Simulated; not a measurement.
# CO2 (Cmce): relaxation followed by a look at the electronic structure, by script

Aim: a relaxation followed by a look at the electronic structure, for CO2 (Cmce), run from a script.

All numbers are computed with an electronic-structure code through its Python package. Level of theory: DFT LDA, plane waves, PAW.

### 1 Starting point

The structure is orthorhombic, space group Cmce (No. 64). Conventional cell: a = 5.272 Å, b = 4.775 Å, c = 6.587 Å, α = 90.00°, β = 90.00°, γ = 90.00°. C (site symmetry 2/m) has 2 O at 1.17 Å as nearest neighbours. Around O (site symmetry m) lie 1 C at 1.17 Å.

No structure file is read: the coordinates are typed or built in the script.

### 2 The code

Contents of run_pipeline.py:

```python
'''From the given cell of CO2 to a relaxed cell, its gap and its density of states.'''

import dft as az
import numpy as np


def count_gap(report):
    # lowest empty less highest filled band, counting bands; zero where they overlap
    return max(report.get('gap_by_band_count_ev') or 0.0, 0.0)


def with_settings(crystal, spacing):
    return (
        crystal.calculation()
        .occupations('fixed')
        .functional('lda')
        .kpoints(spacing=spacing)
    )


def main() -> None:
    vectors = np.array([
        [2.635911, -2.387378, 0.0],
        [2.635911, 2.387378, 0.0],
        [0.0, 0.0, 6.587175],
    ])
    xtal = (
        az.Lattice.of(vectors)
        .atom('C', (0.0, 0.0, 0.0))
        .atom('C', (0.5, 0.5, 0.5))
        .atom('O', (0.806509, 0.193491, 0.891843))
        .atom('O', (0.193491, 0.806509, 0.108157))
        .atom('O', (0.693491, 0.306509, 0.391843))
        .atom('O', (0.306509, 0.693491, 0.608157))
    )

    relaxed = with_settings(xtal, 0.45).relax(cell=True, force_tolerance=0.02, max_steps=40).checkpoint(write='relax.run', compress=False).run(threads=1)
    cell = np.asarray(relaxed.lattice.cell_ang)
    print('relaxed edges (A):', np.linalg.norm(cell, axis=1).round(4), ' volume:', round(abs(np.linalg.det(cell)), 3), 'A^3')
    for site in relaxed.lattice.sites:
        print(' ', site.symbol, np.round(site.position_frac, 4) + 0.0)

    final = az.Crystal.from_checkpoint('relax.run')
    done = with_settings(final, 0.34).stress().band_table().density_of_states(energy_step=0.05).run(threads=1)
    report = done.report
    dos = done.density_of_states()
    print(f'pressure at the relaxed cell {np.trace(report["stress_gpa"]) / 3:.3f} GPa, gap by band count {count_gap(report):.3f} eV')
    if count_gap(report) == 0:
        print('states/eV at the Fermi level:', round(float(np.interp(dos.fermi_ev, dos.energies_ev, dos.spin_summed_g_bin_mean_per_ev)), 3))


if __name__ == '__main__':
    main()
```

### 3 The calls as engine input

The engine receives this input (first run):

```yaml
crystal:
  lattice:
    - [2.635911, -2.387378, 0.0]
    - [2.635911, 2.387378, 0.0]
    - [0.0, 0.0, 6.587175]
  atoms:
    - { symbol: C, position: [0.0, 0.0, 0.0] }
    - { symbol: C, position: [0.5, 0.5, 0.5] }
    - { symbol: O, position: [0.806509, 0.193491, 0.891843] }
    - { symbol: O, position: [0.193491, 0.806509, 0.108157] }
    - { symbol: O, position: [0.693491, 0.306509, 0.391843] }
    - { symbol: O, position: [0.306509, 0.693491, 0.608157] }
kpoints:
  mp_grid:
    kspacing: 0.45
hamiltonian:
  xc: lda
scf:
  occupations:
    method: fixed
relax:
  f_tol: 0.02
  max_steps: 40
  cell: {}
checkpoint:
  write: relax.run
  compress: false
```

### 4 Launch

The run is started by

```console
$ python run_pipeline.py
```

Log:

```text
DeckWarning: basis.ecutwfc = 420 eV, auto-derived from the records' recommended cutoffs: set by C (normal level)
relaxed edges (A): [3.4611 3.4611 6.211 ]  volume: 74.025 A^3
  C [0. 0. 0.]
  C [0.5 0.5 0.5]
  O [0.7968 0.2032 0.8911]
  O [0.2032 0.7968 0.1089]
  O [0.7032 0.2968 0.3911]
  O [0.2968 0.7032 0.6089]
DeckWarning: crystal.checkpoint: the structure is that of relax.run, a `relax` run, at its step 13: its result, under lda at a charge of 0 e; 6 atoms read, 0 with a starting moment [...]
pressure at the relaxed cell 0.015 GPa, gap by band count 6.479 eV
```

(Warnings from the package without file and line, shortened.)

It took 29 s on 1 thread of Arm Neoverse N1, shared host; peak memory 0.4 GiB.

### 5 Inputs of later runs

The engine's inputs for the other runs:

Run 2, against run 1:

```diff
@@ -3,3 +3,3 @@
-    - [2.635911, -2.387378, 0.0]
-    - [2.635911, 2.387378, 0.0]
-    - [0.0, 0.0, 6.587175]
+    - [2.5679192033388816, -2.3206280642670354, -2.3492425388686718e-32]
+    - [2.5679192033388816, 2.3206280642670354, 1.2781376215386776e-32]
+    - [-1.338352382499486e-32, 5.004274125867643e-32, 6.211010044943004]
@@ -7 +7 @@
-    - { symbol: C, position: [0.0, 0.0, 0.0] }
+    - { symbol: C, position: [6.43364007579731e-20, -6.433640075798273e-20, 3.8405007748133276e-20] }
@@ -9,4 +9,4 @@
-    - { symbol: O, position: [0.806509, 0.193491, 0.891843] }
-    - { symbol: O, position: [0.193491, 0.806509, 0.108157] }
-    - { symbol: O, position: [0.693491, 0.306509, 0.391843] }
-    - { symbol: O, position: [0.306509, 0.693491, 0.608157] }
+    - { symbol: O, position: [0.7968142618961287, 0.2031857381038713, 0.8911461307381604] }
+    - { symbol: O, position: [0.2031857381038713, 0.7968142618961287, 0.10885386926183978] }
+    - { symbol: O, position: [0.7031857381038713, 0.29681426189612864, 0.39114613073816024] }
+    - { symbol: O, position: [0.29681426189612864, 0.7031857381038713, 0.6088538692618397] }
@@ -15 +15 @@
-    kspacing: 0.45
+    kspacing: 0.34
@@ -21,7 +21,5 @@
-relax:
-  f_tol: 0.02
-  max_steps: 40
-  cell: {}
-checkpoint:
-  write: relax.run
-  compress: false
+output:
+  dos:
+    de: 0.05
+  stress: true
+  eigenvalues: true
```

Lines on the test bed's own set-up are left out of the output.

### 6 Run by run

One row for each of the 2 runs:

| run | kind of run | k spacing | energy from run 2 (meV/atom) | final volume (Å³/atom) | pressure (GPa) | gap on the mesh (eV) | SCF cycles in all | CPU time (s) |
| --- | --- | --- | --- | --- | --- | --- | --- | --- |
| 1 | relaxation | 0.45 | 0.02 | 12.34 | 0.01 | 6.48 | 76 | 24 |
| 2 | single point | 0.34 | 0.00 | 12.34 | 0.01 | 6.48 | 7 | 4.3 |

### 7 How the relaxation of run 1 went

Step by step:

```csv
step,E - E(step 1) (eV/cell),largest force component (eV/Å),pressure (GPa),volume (Å³)
1,0.0000,0.4454,-2.77,82.91
2,-0.0663,0.0653,-0.15,76.95
3,-0.0637,0.0137,0.05,77.42
4,-0.0634,0.0148,0.04,77.49
5,-0.0638,0.0007,-0.01,77.44
6,-0.0380,0.0012,-0.57,77.44
7,-0.0610,0.0498,0.32,74.34
8,-0.0590,0.0094,-0.04,74.94
9,-0.0590,0.0008,0.00,74.92
10,-0.0435,0.0017,-0.17,74.92
11,-0.0492,0.0010,0.01,74.15
12,-0.0442,0.0011,-0.03,74.15
13,-0.0451,0.0030,0.01,74.03
14,-0.0444,0.0030,0.01,74.03
```

Step 1 is the start. Steps 6, 10, 12, 14 each repeat the geometry before them on a plane-wave basis chosen anew, so the energy can jump there without any move. The walk judges its steps with a correction for the finite basis (Pulay term) that this column leaves out, so accepted steps can climb here and lower ones be refused.

Lengths and angles in the start's conventional setting:

|  | before | after | change |
| --- | --- | --- | --- |
| a (Å) | 5.272 | 5.136 | -2.6 % |
| b (Å) | 4.775 | 4.641 | -2.8 % |
| c (Å) | 6.587 | 6.211 | -5.7 % |
| volume (Å³/atom) | 13.82 | 12.34 | -10.7 % |
| shortest distance (Å) | 1.167 | 1.160 | -0.5 % |
| space group (0.01 Å) | Cmce | Cmce | same |

The run keeps the 8 symmetry operations of the start, so it could not have lowered the symmetry.

### 8 The density of states that the run wrote

From dos.tsv among the run's results (run 2), states per cell in windows of 2 eV from the Fermi level (on a coarse mesh the curve is spiky, and it ends where the bands solved end):

| from | to | states |
| --- | --- | --- |
| -10 | -8 | 0.00 |
| -8 | -6 | 0.00 |
| -6 | -4 | 11.61 |
| -4 | -2 | 4.39 |
| -2 | 0 | 8.00 |
| 0 | 2 | 0.00 |
| 2 | 4 | 0.00 |
| 4 | 6 | 0.00 |
| 6 | 8 | 4.48 |

### 9 Summary of results

```
                                                  quantity                                                                      value
                                             runs compared                                                                          2
                          moves of the relaxation of run 1                                                                          9
energy gained in run 1 (ahead of the last change of basis)                                                               7.5 meV/atom
                     last largest force component of run 1                                                                0.0030 eV/Å
                        relaxed conventional cell of run 1  a = 5.136 Å, b = 4.641 Å, c = 6.211 Å, α = 90.00°, β = 90.00°, γ = 90.00°
                           space group at the end of run 1                                                                       Cmce
```

What this shows: In run 1, over 9 moves the cell shrank by 10.7 % in volume, and the space group stayed Cmce. Reading the output:
- Along an axis with an odd division the mesh misses the point at one half; a gap read on a finite mesh is an upper bound on this functional's gap.
- The crystal has a gap of about 6.48 eV on the mesh; bins of finite width blur the band edges.
- The structure comes from a database of computed cells and needn't be a stable or known phase.
- Where the second run takes another functional or mesh than the relaxation, its pressure isn't zero; pressure is positive in compression.
- The computed bands are complete only to about 8.7 eV above the Fermi level; beyond that the density of states is undercounted.
